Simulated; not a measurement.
# Be3F2: what a guessed cell relaxes into, part 2 of 3

Where does this trial cell of Be3F2 go when cell and atoms are let free?

DFT PBE, scalar-relativistic, plane waves, PAW. The steps go on from the part before.

### Step 4. Coarse relaxation

input.yaml: that of step 3 with these lines changed.

```diff
@@ -9,4 +9,4 @@
     - { symbol: Be, position: [0.0, 0.0, 0.5] }
-    - { symbol: F, position: [0.5, 0.5, 0.5], spin: 1.0 }
-    - { symbol: F, position: [0.0, 0.0, 0.0], spin: 1.0 }
+    - { symbol: F, position: [0.5, 0.5, 0.5] }
+    - { symbol: F, position: [0.0, 0.0, 0.0] }
 basis:
@@ -24,4 +24,6 @@
   eigenvalues: true
-  populations: true
-magnetization:
-  spin_polarized: true
+relax:
+  adjacent_minimum: "off"
+  f_tol: 0.04
+  max_steps: 70
+  cell: { stress_tol: 0.4 }
```

The run is started by

```console
$ dft run input.yaml --threads 1 --pin off --max-ram 2560MiB --backend cpu --events-out ev --progress --plain --runs-dir out
```

Output:

```text
Warning: RAYON_NUM_THREADS=1 ignored (pool sized by the plan → 1); use --threads N
Engine: dft, aarch64-unknown-linux-gnu
Pseudopotentials: kind: paw
Pseudopotential: Be, paw, valence charge 2, recommended cutoff 420 eV (normal), Be.paw
Pseudopotential: F, paw, valence charge 7, recommended cutoff 420 eV (normal), F.paw
Functional definition: PBE
  parameter kappa = 0.804
  parameter beta = 0.06672455060314922
  exchange = pbe_x(kappa = kappa, mu = beta*pi^2/3)
  correlation = pbe_c(beta = beta)
Crystal: 5 atoms, lattice volume = 45.061 Å³
Basis set: ecut = 420 eV, 895 PW (Γ), exchange–correlation on 48×48×48 points (8 copies of the dense FFT grid, shifted against one another)
Bands: 15, of which v1, the nominal top of the filled ones, is band 10 counted from 1 (9 counted from 0)
Symmetry: 48 space group operations
Space group: Pm-3m (ITA 221), of the structure as read, at distance tolerance 3.6e-5 Å
k-points: 20 of 216
Non-local potential: Be, projectors of the file, l = 0: 2, l = 1: 2, l = 2: 1
Non-local potential: F, projectors of the file, l = 0: 2, l = 1: 2, l = 2: 1
PAW form: soft (Blöchl's): semilocal exchange-correlation on the pseudo side does not see the compensation charge
PAW one-centre angular grid: Be, 110 points (default); XC on 64 Gauss nodes
PAW one-centre angular grid: F, 110 points (default); XC on 64 Gauss nodes
Initial density: superposition of atomic densities (neutral atoms: chi_scale 0, normalization atom), corrected by the library's trained network
Initial wavefunctions: pseudopotential atomic-orbital guess
Functional: x = pbe(κ = 0.804, μ = 0.2195149727645171), c = pbe(β = 0.06672455060314922)
SCF iter   1: F=—  HF=-1886.901975 eV  |F-HF|=—  |Δ(HF+E_count)|=         —  Δρ=1.82e-2  dr2=1.34e-1  ethr=1.77e-3  ⟨swp⟩=5.7  Hψ=1658  notcnv=0
preconditioner: auto → none  [insulator: Δε(μ)=0.175 eV  Ē_g=10.568 eV  σ=0.100 eV  W_gap=0.50  n_scr=6 (ndim 8)  ℏωp=22.1 eV  f_vac=0.000  D(μ)=0.94/eV (n_scr^D=6)  ε∞_Penn≈5.4]
SCF iter   2: F=—  HF=-1886.880488 eV  |F-HF|=—  |Δ(HF+E_count)|=   2.15e-2  Δρ=4.66e-3  dr2=1.06e-2  ethr=6.69e-4  ⟨swp⟩=1.9  Hψ=502  notcnv=0  defer=1
SCF iter   3: F=—  HF=-1886.879533 eV  |F-HF|=—  |Δ(HF+E_count)|=   9.55e-4  Δρ=1.22e-3  dr2=3.08e-4  ethr=5.28e-5  ⟨swp⟩=1.2  Hψ=309  notcnv=0  defer=1
SCF iter   4: F=—  HF=-1886.879633 eV  |F-HF|=—  |Δ(HF+E_count)|=   1.00e-4  Δρ=1.40e-4  dr2=3.85e-6  ethr=1.54e-6  ⟨swp⟩=2.5  Hψ=413  notcnv=0  defer=1
SCF iter   5: F=—  HF=-1886.880120 eV  |F-HF|=—  |Δ(HF+E_count)|=   4.86e-4  Δρ=4.88e-5  dr2=6.83e-7  ethr=1.93e-8  ⟨swp⟩=2.0  Hψ=485  notcnv=0  defer=1
SCF iter   6: F=-1886.880120 eV  HF=-1886.880120 eV  |F-HF|=1.15e-8  |Δ(HF+E_count)|=   9.07e-8  Δρ=8.72e-6  dr2=2.39e-8  ethr=5.00e-10  ⟨swp⟩=5.2  Hψ=1263  notcnv=0
SCF 1 converged in 6 iterations: F = -1886.880120 eV  dr2 = 2.39e-8
relax step   1: F+E_penalty+E_count = -1886.88011969 eV  Δ(F+E_penalty+E_count) = +0.000e0 eV  max|allowed force component| = 1.219e-29 eV/Å  Δτ_max = 0.0000 Å  P = +29.624 GPa  Ω = 45.061 Å³  (6 SCF iters, dr2 threshold 1.00e-7 eV, accepted)
Crystal: 5 atoms, lattice volume = 52.033 Å³
Basis set: ecut = 420 eV, 1021 PW (Γ), exchange–correlation on 48×48×48 points (8 copies of the dense FFT grid, shifted against one another)
Initial density: handed on by an earlier stage of this run
Initial wavefunctions: those handed on with the density
iter 1 solved again at ethr=2.97e-4 eV; its pass at ethr=3.10e-3 eV (dr2=5.94e-2 eV) is discarded
SCF iter   1: F=—  HF=-1887.679398 eV  |F-HF|=—  |Δ(HF+E_count)|=         —  Δρ=9.93e-3  dr2=5.92e-2  ethr=2.97e-4  ⟨swp⟩=1.0  Hψ=1978  notcnv=0
preconditioner: auto → none  [insulator: Δε(μ)=0.108 eV  Ē_g=9.637 eV  σ=0.100 eV  W_gap=0.55  n_scr=6 (ndim 8)  ℏωp=20.6 eV  f_vac=0.000  D(μ)=1.39/eV (n_scr^D=6)  ε∞_Penn≈5.6]
SCF iter   2: F=—  HF=-1887.663159 eV  |F-HF|=—  |Δ(HF+E_count)|=   1.62e-2  Δρ=4.42e-3  dr2=1.04e-2  ethr=2.96e-4  ⟨swp⟩=1.0  Hψ=300  notcnv=0
SCF iter   3: F=—  HF=-1887.659374 eV  |F-HF|=—  |Δ(HF+E_count)|=   3.78e-3  Δρ=3.19e-4  dr2=3.88e-5  ethr=5.18e-5  ⟨swp⟩=1.8  Hψ=394  notcnv=0
SCF iter   4: F=—  HF=-1887.661044 eV  |F-HF|=—  |Δ(HF+E_count)|=   1.67e-3  Δρ=6.50e-5  dr2=1.08e-6  ethr=1.94e-7  ⟨swp⟩=2.0  Hψ=434  notcnv=0
iter 5 did not close the SCF: its close was put off for the readings that it lacked (scf_convergence_deferred on its scf_iter line)
SCF iter   5: F=-1887.661044 eV  HF=-1887.661044 eV  |F-HF|=1.62e-7  |Δ(HF+E_count)|=   7.38e-7  Δρ=2.91e-5  dr2=1.91e-7  ethr=5.42e-9  ⟨swp⟩=2.0  Hψ=502  notcnv=0
SCF iter   6: F=-1887.661044 eV  HF=-1887.661044 eV  |F-HF|=7.08e-10  |Δ(HF+E_count)|=   4.94e-8  Δρ=2.15e-6  dr2=1.33e-9  ethr=9.55e-10  ⟨swp⟩=2.0  Hψ=931  notcnv=0
SCF 2 converged in 6 iterations: F = -1887.661044 eV  dr2 = 1.33e-9
relax step   2: F+E_penalty+E_count = -1887.66104431 eV  Δ(F+E_penalty+E_count) = -7.809e-1 eV  max|allowed force component| = 1.341e-29 eV/Å  Δτ_max = 0.0000 Å  P = +8.757 GPa  Ω = 52.033 Å³  energy of the carried Pulay correction = -2.130e-2 eV  (6 SCF iters, dr2 threshold 5.00e-7 eV, accepted)
Crystal: 5 atoms, lattice volume = 55.638 Å³
Basis set: ecut = 420 eV, 1045 PW (Γ), exchange–correlation on 48×48×48 points (8 copies of the dense FFT grid, shifted against one another)
iter 1 solved again at ethr=8.04e-5 eV; its pass at ethr=3.10e-3 eV (dr2=1.61e-2 eV) is discarded
SCF iter   1: F=—  HF=-1887.761584 eV  |F-HF|=—  |Δ(HF+E_count)|=         —  Δρ=4.90e-3  dr2=1.62e-2  ethr=8.04e-5  ⟨swp⟩=1.0  Hψ=1941  notcnv=0
preconditioner: auto → none  [metal: Δε(μ)=0.066 eV  Ē_g=9.134 eV  σ=0.100 eV  W_gap=0.36  n_scr=6 (ndim 8)  ℏωp=19.9 eV  f_vac=0.000  D(μ)=2.12/eV (n_scr^D=18)]
SCF iter   2: F=—  HF=-1887.757293 eV  |F-HF|=—  |Δ(HF+E_count)|=   4.29e-3  Δρ=2.19e-3  dr2=2.59e-3  ethr=8.04e-5  ⟨swp⟩=1.0  Hψ=300  notcnv=0
SCF iter   3: F=—  HF=-1887.756351 eV  |F-HF|=—  |Δ(HF+E_count)|=   9.42e-4  Δρ=2.28e-4  dr2=2.49e-5  ethr=1.30e-5  ⟨swp⟩=1.3  Hψ=334  notcnv=0
SCF iter   4: F=—  HF=-1887.758278 eV  |F-HF|=—  |Δ(HF+E_count)|=   1.93e-3  Δρ=3.75e-5  dr2=5.20e-7  ethr=1.24e-7  ⟨swp⟩=2.0  Hψ=450  notcnv=0
iter 5 did not close the SCF: its close was put off for the readings that it lacked (scf_convergence_deferred on its scf_iter line)
SCF iter   5: F=-1887.758278 eV  HF=-1887.758278 eV  |F-HF|=2.02e-8  |Δ(HF+E_count)|=   1.20e-7  Δρ=1.14e-5  dr2=2.32e-8  ethr=2.60e-9  ⟨swp⟩=2.5  Hψ=497  notcnv=0
SCF iter   6: F=-1887.758278 eV  HF=-1887.758278 eV  |F-HF|=1.61e-9  |Δ(HF+E_count)|=   2.36e-8  Δρ=2.71e-6  dr2=1.97e-9  ethr=1.16e-10  ⟨swp⟩=1.0  Hψ=887  notcnv=0
SCF 3 converged in 6 iterations: F = -1887.758278 eV  dr2 = 1.97e-9
relax step   3: F+E_penalty+E_count = -1887.75827765 eV  Δ(F+E_penalty+E_count) = -9.723e-2 eV  max|allowed force component| = 2.062e-29 eV/Å  Δτ_max = 0.0000 Å  P = +1.040 GPa  Ω = 55.638 Å³  energy of the carried Pulay correction = -3.116e-2 eV  (6 SCF iters, dr2 threshold 5.00e-7 eV, accepted)
Crystal: 5 atoms, lattice volume = 56.162 Å³
iter 1 solved again at ethr=1.81e-6 eV; its pass at ethr=3.10e-3 eV (dr2=3.63e-4 eV) is discarded
SCF iter   1: F=—  HF=-1887.756830 eV  |F-HF|=—  |Δ(HF+E_count)|=         —  Δρ=6.87e-4  dr2=3.20e-4  ethr=1.81e-6  ⟨swp⟩=2.0  Hψ=1828  notcnv=0
preconditioner: auto → none  [metal: Δε(μ)=0.061 eV  Ē_g=9.017 eV  σ=0.100 eV  W_gap=0.33  n_scr=6 (ndim 8)  ℏωp=19.8 eV  f_vac=0.000  D(μ)=2.25/eV (n_scr^D=18)]
SCF iter   2: F=—  HF=-1887.758689 eV  |F-HF|=—  |Δ(HF+E_count)|=   1.86e-3  Δρ=3.13e-4  dr2=5.16e-5  ethr=1.60e-6  ⟨swp⟩=1.0  Hψ=300  notcnv=0
iter 3 did not close the SCF: its close was put off for the readings that it lacked (scf_convergence_deferred on its scf_iter line)
SCF iter   3: F=-1887.758671 eV  HF=-1887.758671 eV  |F-HF|=1.72e-7  |Δ(HF+E_count)|=   1.77e-5  Δρ=2.33e-5  dr2=2.43e-7  ethr=2.58e-7  ⟨swp⟩=2.0  Hψ=462  notcnv=0
iter 4 did not close the SCF: its close was put off for the readings that it lacked (scf_convergence_deferred on its scf_iter line)
SCF iter   4: F=-1887.758671 eV  HF=-1887.758671 eV  |F-HF|=9.09e-10  |Δ(HF+E_count)|=   3.04e-8  Δρ=3.68e-6  dr2=4.71e-9  ethr=1.22e-9  ⟨swp⟩=2.1  Hψ=387  notcnv=0
iter 5 did not close the SCF: its close was put off for the readings that it lacked (scf_convergence_deferred on its scf_iter line)
SCF iter   5: F=-1887.758671 eV  HF=-1887.758671 eV  |F-HF|=2.11e-10  |Δ(HF+E_count)|=   2.55e-9  Δρ=1.05e-6  dr2=2.13e-10  ethr=2.36e-11  ⟨swp⟩=2.4  Hψ=470  notcnv=0
SCF iter   6: F=-1887.758671 eV  HF=-1887.758671 eV  |F-HF|=6.82e-13  |Δ(HF+E_count)|=  2.36e-10  Δρ=4.81e-8  dr2=1.00e-12  ethr=1.07e-12  ⟨swp⟩=1.0  Hψ=872  notcnv=0
SCF 4 converged in 6 iterations: F = -1887.758671 eV  dr2 = 1.00e-12
relax step   4: F+E_penalty+E_count = -1887.75867113 eV  Δ(F+E_penalty+E_count) = -3.935e-4 eV  max|allowed force component| = 1.292e-30 eV/Å  Δτ_max = 0.0000 Å  P = +0.047 GPa  Ω = 56.162 Å³  energy of the carried Pulay correction = -3.254e-2 eV  (6 SCF iters, dr2 threshold 5.00e-7 eV, accepted)
Basis set: ecut = 420 eV, 1045 PW (Γ), exchange–correlation on 54×54×54 points (8 copies of the dense FFT grid, shifted against one another)
Initial wavefunctions: pseudopotential atomic-orbital guess (no wavefunctions were taken with the density)
iter 1 solved again at ethr=1.12e-5 eV; its pass at ethr=3.10e-3 eV (dr2=2.24e-3 eV) is discarded
SCF iter   1: F=—  HF=-1887.893405 eV  |F-HF|=—  |Δ(HF+E_count)|=         —  Δρ=4.50e-3  dr2=2.08e-3  ethr=1.12e-5  ⟨swp⟩=2.0  Hψ=2152  notcnv=0
preconditioner: auto → none  [metal: Δε(μ)=0.061 eV  Ē_g=9.013 eV  σ=0.100 eV  W_gap=0.33  n_scr=6 (ndim 8)  ℏωp=19.8 eV  f_vac=0.000  D(μ)=2.25/eV (n_scr^D=18)]
SCF iter   2: F=—  HF=-1887.893933 eV  |F-HF|=—  |Δ(HF+E_count)|=   5.27e-4  Δρ=1.67e-3  dr2=2.05e-4  ethr=1.04e-5  ⟨swp⟩=2.1  Hψ=445  notcnv=0
SCF iter   3: F=—  HF=-1887.894319 eV  |F-HF|=—  |Δ(HF+E_count)|=   3.87e-4  Δρ=3.84e-4  dr2=1.06e-5  ethr=1.03e-6  ⟨swp⟩=2.8  Hψ=528  notcnv=0
SCF iter   4: F=—  HF=-1887.894231 eV  |F-HF|=—  |Δ(HF+E_count)|=   8.83e-5  Δρ=3.56e-5  dr2=3.11e-7  ethr=5.32e-8  ⟨swp⟩=2.0  Hψ=474  notcnv=0
SCF iter   5: F=—  HF=-1887.894230 eV  |F-HF|=—  |Δ(HF+E_count)|=   9.04e-7  Δρ=6.54e-6  dr2=1.43e-8  ethr=1.56e-9  ⟨swp⟩=3.0  Hψ=555  notcnv=0
SCF iter   6: F=-1887.894230 eV  HF=-1887.894230 eV  |F-HF|=2.18e-11  |Δ(HF+E_count)|=   8.99e-9  Δρ=8.23e-7  dr2=3.04e-10  ethr=1.60e-11  ⟨swp⟩=4.0  Hψ=928  notcnv=0
SCF 5 converged in 6 iterations: F = -1887.894230 eV  dr2 = 3.04e-10
relax step   5: F+E_penalty+E_count = -1887.89423026 eV  Δ(F+E_penalty+E_count) = -1.356e-1 eV  max|allowed force component| = 1.167e-29 eV/Å  Δτ_max = 0.0000 Å  P = +3.643 GPa  Ω = 56.162 Å³  stress off target by 3.64e0 GPa  SCF on the basis re-selected at this cell (its energy is not comparable with the rows above)  (6 SCF iters)
basis re-selected at this cell: Δ(F+E_penalty+E_count) = -1.356e-1 eV, ΔP = +3.596 GPa vs the last step (what re-selecting the basis moved, of the pressure what is left beyond the Pulay correction that the steps carried, after the strain that the cell walked since its last selection, with what the two solves' SCF thresholds leave and, on support functions, any second-order correction that the steps lacked; it is no measure of the basis error at this ecutwfc). The dense FFT grid was sized anew with the basis: this SCF ran on 27×27×27 points, the steps before it on 24×24×24, so part of this shift can come from that change (see relax.cell in the input reference). This SCF's stress stands 3.64e0 GPa from its target on what of the cell is left free (relax.cell.stress_tol is 4.00e-1 GPa) and its largest allowed force component is 1.17e-29 eV/Å (relax.f_tol is 4.00e-2 eV/Å): not within both, so this SCF does not close the relaxation
Crystal: 5 atoms, lattice volume = 58.126 Å³
Basis set: ecut = 420 eV, 1141 PW (Γ), exchange–correlation on 54×54×54 points (8 copies of the dense FFT grid, shifted against one another)
iter 1 solved again at ethr=2.45e-5 eV; its pass at ethr=3.10e-3 eV (dr2=4.91e-3 eV) is discarded
SCF iter   1: F=—  HF=-1887.918476 eV  |F-HF|=—  |Δ(HF+E_count)|=         —  Δρ=2.43e-3  dr2=4.97e-3  ethr=2.45e-5  ⟨swp⟩=1.0  Hψ=1883  notcnv=0
preconditioner: auto → none  [metal: Δε(μ)=0.102 eV  Ē_g=8.841 eV  σ=0.100 eV  W_gap=0.47  n_scr=6 (ndim 8)  ℏωp=19.5 eV  f_vac=0.000  D(μ)=2.76/eV (n_scr^D=26)]
SCF iter   2: F=—  HF=-1887.917197 eV  |F-HF|=—  |Δ(HF+E_count)|=   1.28e-3  Δρ=1.00e-3  dr2=6.49e-4  ethr=2.45e-5  ⟨swp⟩=1.0  Hψ=300  notcnv=0
SCF iter   3: F=—  HF=-1887.916962 eV  |F-HF|=—  |Δ(HF+E_count)|=   2.36e-4  Δρ=1.48e-4  dr2=1.54e-5  ethr=3.24e-6  ⟨swp⟩=1.0  Hψ=300  notcnv=0
SCF iter   4: F=—  HF=-1887.916883 eV  |F-HF|=—  |Δ(HF+E_count)|=   7.80e-5  Δρ=2.01e-5  dr2=1.69e-7  ethr=7.72e-8  ⟨swp⟩=2.1  Hψ=384  notcnv=0
iter 5 did not close the SCF: its close was put off for the readings that it lacked (scf_convergence_deferred on its scf_iter line)
SCF iter   5: F=-1887.916884 eV  HF=-1887.916884 eV  |F-HF|=1.48e-9  |Δ(HF+E_count)|=   2.57e-8  Δρ=6.36e-6  dr2=1.03e-8  ethr=8.46e-10  ⟨swp⟩=2.5  Hψ=465  notcnv=0
SCF iter   6: F=-1887.916884 eV  HF=-1887.916884 eV  |F-HF|=7.23e-11  |Δ(HF+E_count)|=   3.99e-9  Δρ=5.20e-7  dr2=1.05e-10  ethr=5.13e-11  ⟨swp⟩=1.1  Hψ=854  notcnv=0
SCF 6 converged in 6 iterations: F = -1887.916884 eV  dr2 = 1.05e-10
relax step   6: F+E_penalty+E_count = -1887.91688351 eV  Δ(F+E_penalty+E_count) = -2.265e-2 eV  max|allowed force component| = 6.779e-30 eV/Å  Δτ_max = 0.0000 Å  P = +1.135 GPa  Ω = 58.126 Å³  energy of the carried Pulay correction = -6.178e-3 eV  (6 SCF iters, dr2 threshold 5.00e-7 eV, accepted)
Crystal: 5 atoms, lattice volume = 59.216 Å³
Basis set: ecut = 420 eV, 1189 PW (Γ), exchange–correlation on 54×54×54 points (8 copies of the dense FFT grid, shifted against one another)
iter 1 solved again at ethr=6.76e-6 eV; its pass at ethr=3.10e-3 eV (dr2=1.35e-3 eV) is discarded
SCF iter   1: F=—  HF=-1887.916605 eV  |F-HF|=—  |Δ(HF+E_count)|=         —  Δρ=1.32e-3  dr2=1.50e-3  ethr=6.76e-6  ⟨swp⟩=1.1  Hψ=1901  notcnv=0
preconditioner: auto → none  [metal: Δε(μ)=0.101 eV  Ē_g=8.701 eV  σ=0.100 eV  W_gap=0.49  n_scr=6 (ndim 8)  ℏωp=19.3 eV  f_vac=0.000  D(μ)=2.98/eV (n_scr^D=26)]
SCF iter   2: F=—  HF=-1887.916215 eV  |F-HF|=—  |Δ(HF+E_count)|=   3.91e-4  Δρ=5.39e-4  dr2=1.93e-4  ethr=6.76e-6  ⟨swp⟩=1.6  Hψ=364  notcnv=0
SCF iter   3: F=—  HF=-1887.916107 eV  |F-HF|=—  |Δ(HF+E_count)|=   1.07e-4  Δρ=6.20e-5  dr2=2.93e-6  ethr=9.67e-7  ⟨swp⟩=1.8  Hψ=402  notcnv=0
iter 4 did not close the SCF: its close was put off for the readings that it lacked (scf_convergence_deferred on its scf_iter line)
SCF iter   4: F=-1887.916107 eV  HF=-1887.916107 eV  |F-HF|=4.28e-9  |Δ(HF+E_count)|=   7.54e-7  Δρ=8.13e-6  dr2=2.55e-8  ethr=1.46e-8  ⟨swp⟩=2.2  Hψ=424  notcnv=0
iter 5 did not close the SCF: its close was put off for the readings that it lacked (scf_convergence_deferred on its scf_iter line)
SCF iter   5: F=-1887.916107 eV  HF=-1887.916107 eV  |F-HF|=5.05e-10  |Δ(HF+E_count)|=   6.77e-9  Δρ=2.45e-6  dr2=1.41e-9  ethr=1.28e-10  ⟨swp⟩=2.5  Hψ=483  notcnv=0
SCF iter   6: F=-1887.916107 eV  HF=-1887.916107 eV  |F-HF|=2.73e-12  |Δ(HF+E_count)|=  7.79e-10  Δρ=9.81e-8  dr2=3.49e-12  ethr=7.05e-12  ⟨swp⟩=1.0  Hψ=866  notcnv=0
SCF 7 converged in 6 iterations: F = -1887.916107 eV  dr2 = 3.49e-12
relax step   7: F+E_penalty+E_count = -1887.91610662 eV  Δ(F+E_penalty+E_count) = +7.769e-4 eV  max|allowed force component| = 1.657e-29 eV/Å  Δτ_max = 0.0000 Å  P = -0.078 GPa  Ω = 59.216 Å³  energy of the carried Pulay correction = -1.048e-2 eV  (6 SCF iters, dr2 threshold 5.00e-7 eV, accepted)
iter 1 solved again at ethr=2.91e-7 eV; its pass at ethr=3.10e-3 eV (dr2=5.81e-5 eV) is discarded
SCF iter   1: F=—  HF=-1887.927484 eV  |F-HF|=—  |Δ(HF+E_count)|=         —  Δρ=5.79e-4  dr2=3.11e-5  ethr=2.91e-7  ⟨swp⟩=2.9  Hψ=2360  notcnv=0
preconditioner: auto → none  [metal: Δε(μ)=0.103 eV  Ē_g=8.681 eV  σ=0.100 eV  W_gap=0.50  n_scr=6 (ndim 8)  ℏωp=19.3 eV  f_vac=0.000  D(μ)=2.98/eV (n_scr^D=26)]
SCF iter   2: F=—  HF=-1887.927481 eV  |F-HF|=—  |Δ(HF+E_count)|=   3.15e-6  Δρ=2.32e-4  dr2=3.82e-6  ethr=1.55e-7  ⟨swp⟩=2.2  Hψ=464  notcnv=0
SCF iter   3: F=—  HF=-1887.927495 eV  |F-HF|=—  |Δ(HF+E_count)|=   1.45e-5  Δρ=4.87e-5  dr2=1.67e-7  ethr=1.91e-8  ⟨swp⟩=2.4  Hψ=474  notcnv=0
SCF iter   4: F=—  HF=-1887.927497 eV  |F-HF|=—  |Δ(HF+E_count)|=   1.90e-6  Δρ=5.20e-6  dr2=6.01e-9  ethr=8.34e-10  ⟨swp⟩=2.1  Hψ=481  notcnv=0
iter 5 did not close the SCF: its close was put off for the readings that it lacked (scf_convergence_deferred on its scf_iter line)
SCF iter   5: F=-1887.927497 eV  HF=-1887.927497 eV  |F-HF|=2.13e-10  |Δ(HF+E_count)|=   5.45e-9  Δρ=1.05e-6  dr2=3.46e-10  ethr=3.00e-11  ⟨swp⟩=2.9  Hψ=553  notcnv=0
SCF iter   6: F=-1887.927497 eV  HF=-1887.927497 eV  |F-HF|=2.27e-12  |Δ(HF+E_count)|=  3.25e-10  Δρ=1.27e-7  dr2=5.32e-12  ethr=1.73e-12  ⟨swp⟩=1.0  Hψ=900  notcnv=0
SCF 8 converged in 6 iterations: F = -1887.927497 eV  dr2 = 5.32e-12
relax step   8: F+E_penalty+E_count = -1887.92749725 eV  Δ(F+E_penalty+E_count) = -1.139e-2 eV  max|allowed force component| = 5.801e-30 eV/Å  Δτ_max = 0.0000 Å  P = +0.019 GPa  Ω = 59.216 Å³  stress off target by 1.94e-2 GPa  SCF on the basis re-selected at this cell (its energy is not comparable with the rows above)  (6 SCF iters)
basis re-selected at this cell: Δ(F+E_penalty+E_count) = -1.139e-2 eV, ΔP = +0.098 GPa vs the last step (what re-selecting the basis moved, of the pressure what is left beyond the Pulay correction that the steps carried, after the strain that the cell walked since its last selection, with what the two solves' SCF thresholds leave and, on support functions, any second-order correction that the steps lacked; it is no measure of the basis error at this ecutwfc). This SCF's stress stands 1.94e-2 GPa from its target on what of the cell is left free (relax.cell.stress_tol is 4.00e-1 GPa) and its largest allowed force component is 5.80e-30 eV/Å (relax.f_tol is 4.00e-2 eV/Å): within both
SCF converged after 6 iterations
Free energy (F): -1887.927497 eV
Harris-Foulkes:  -1887.927497 eV  (|F-HF|=2.27e-12)
Internal energy: -1887.912576 eV  (E = F + TS)
E sigma→0 (E₀):  -1887.920036 eV
Entropy (-TS):   -0.014922 eV (-2.984 meV/atom)
Fermi energy:    5.660721 eV
--- Per-component energies (eV) ---
  E_band       = -99.128938
  E_kinetic    = 459.152968
  E_local      = -1402.632198  (includes V_loc(G=0)·N_el)
  E_nonlocal   = 158.512571
  E_hartree    = 538.724543
  E_xc         = -211.553903
  E_vxc        = -257.567014  (∫ρ·V_xc dr)
  E_paw        = -577.345254  (= ΣΔE_a)
  E_vpaw       = -134.048276  (= ΣTr[D̂ρ^β])
  E_aug_tail   = 0.003994  (compensation charges beyond the density's cutoff)
  E_ewald      = -852.775296
  E_smearing   = -0.014922  (= −TS)
  E_closure    = 0.000000  (closes the sum)
  Σ components = -1887.927497   (vs F -1887.927497, Δ=0.00e0)
--- Forces (eV/Å), atoms counted from 1 ---
  atom   1  Be     0.00000000    -0.00000000    -0.00000000
  atom   2  Be    -0.00000000     0.00000000    -0.00000000
  atom   3  Be    -0.00000000     0.00000000    -0.00000000
  atom   4  F     -0.00000000     0.00000000    -0.00000000
  atom   5  F     -0.00000000     0.00000000    -0.00000000
  max |Σ_I F_I| component: 7.81e-30 eV/Å
--- Stress (GPa, compression-positive) ---
        0.019375      -0.000000      -0.000000
        0.000000       0.019375      -0.000000
       -0.000000      -0.000000       0.019375
  P = ⅓ Tr σ = 0.0194 GPa (0.194 kbar)
--- Band table (eV; the first three rows and the last of 20) ---
  k-point 0: bands = ["-23.2649", "-17.8286", "-5.4322", "-5.4322", "-5.4322", "0.0208", "0.4578", "0.4578", "0.4578", "6.6446", "6.6446", "7.7961", "7.7961", "7.7961", "10.5984"]
  k-point 1: bands = ["-23.2661", "-17.8252", "-5.4721", "-5.4087", "-5.4087", "-0.4024", "0.4687", "0.4687", "1.0831", "5.9746", "6.8025", "7.8092", "7.8092", "8.5428", "9.9895"]
  k-point 2: bands = ["-23.2685", "-17.8183", "-5.5485", "-5.3606", "-5.3606", "-0.8103", "0.4903", "0.4903", "2.1327", "4.8136", "7.2664", "7.9081", "7.9081", "8.9767", "8.9767"]
  k-point 19: bands = ["-23.2841", "-17.7724", "-5.3419", "-5.3419", "-5.3419", "-0.3842", "-0.3842", "-0.3842", "5.5194", "5.5194", "5.5194", "6.4551", "6.4551", "6.4551", "6.6419"]
--- Relaxed structure (6 steps of the walk, 6 accepted, 2 SCFs on fresh bases) ---
  F+E_penalty+E_count = -1887.92749725 eV   max|allowed force component| = 5.801e-30 eV/Å   (the final SCF, on the basis selected at the relaxed cell)
  cell:  # Å, volume = 59.2157 Å³
    - [3.897735317520587, 8.024708101613482e-34, 5.7777898331617076e-34]
    - [3.209883240645387e-35, 3.8977353175205876, 1.925929944387236e-34]
    - [1.0913603018194335e-33, 1.925929944387236e-34, 3.8977353175205876]
  atoms:
    - { symbol: Be, position: [0.49999999999999994, 3.6081196916248306e-36, 4.510149614542745e-37] }
    - { symbol: Be, position: [9.020299227348988e-37, 0.5, 4.510149614993854e-37] }
    - { symbol: Be, position: [5.412179537277201e-36, -7.667254344717933e-36, 0.5] }
    - { symbol: F, position: [0.49999999999999994, 0.5, 0.5] }
    - { symbol: F, position: [2.796292761051051e-35, -1.5560016170342896e-35, -4.05913465317856e-36] }
```

It took 6.7 s on 1 thread of Arm Neoverse V2, shared host; peak memory 0.29 GiB.

The steps of the relaxation:

```
step  E - E(step 1) (eV/cell)  largest force component (eV/Å)  pressure (GPa)  volume (Å³)
   1                   0.0000                          0.0000           29.62        45.06
   2                  -0.7809                          0.0000            8.76        52.03
   3                  -0.8782                          0.0000            1.04        55.64
   4                  -0.8786                          0.0000            0.05        56.16
   5                  -1.0141                          0.0000            3.64        56.16
   6                  -1.0368                          0.0000            1.14        58.13
   7                  -1.0360                          0.0000           -0.08        59.22
   8                  -1.0474                          0.0000            0.02        59.22
```

Step 1 is the start. Steps 5, 8 each repeat the geometry before them on a plane-wave basis chosen anew, so the energy can jump there without any move.

|  | before | after | change |
| --- | --- | --- | --- |
| a (Å) | 3.559 | 3.898 | +9.5 % |
| b (Å) | 3.559 | 3.898 | +9.5 % |
| c (Å) | 3.559 | 3.898 | +9.5 % |
| volume (Å³/atom) | 9.01 | 11.84 | +31.4 % |
| shortest distance (Å) | 1.779 | 1.949 | +9.5 % |
| space group (0.01 Å) | Pm-3m | Pm-3m | same |

The run keeps the 48 symmetry operations of the start, so it could not have lowered the symmetry.

(Continued in part 3 of 3.)
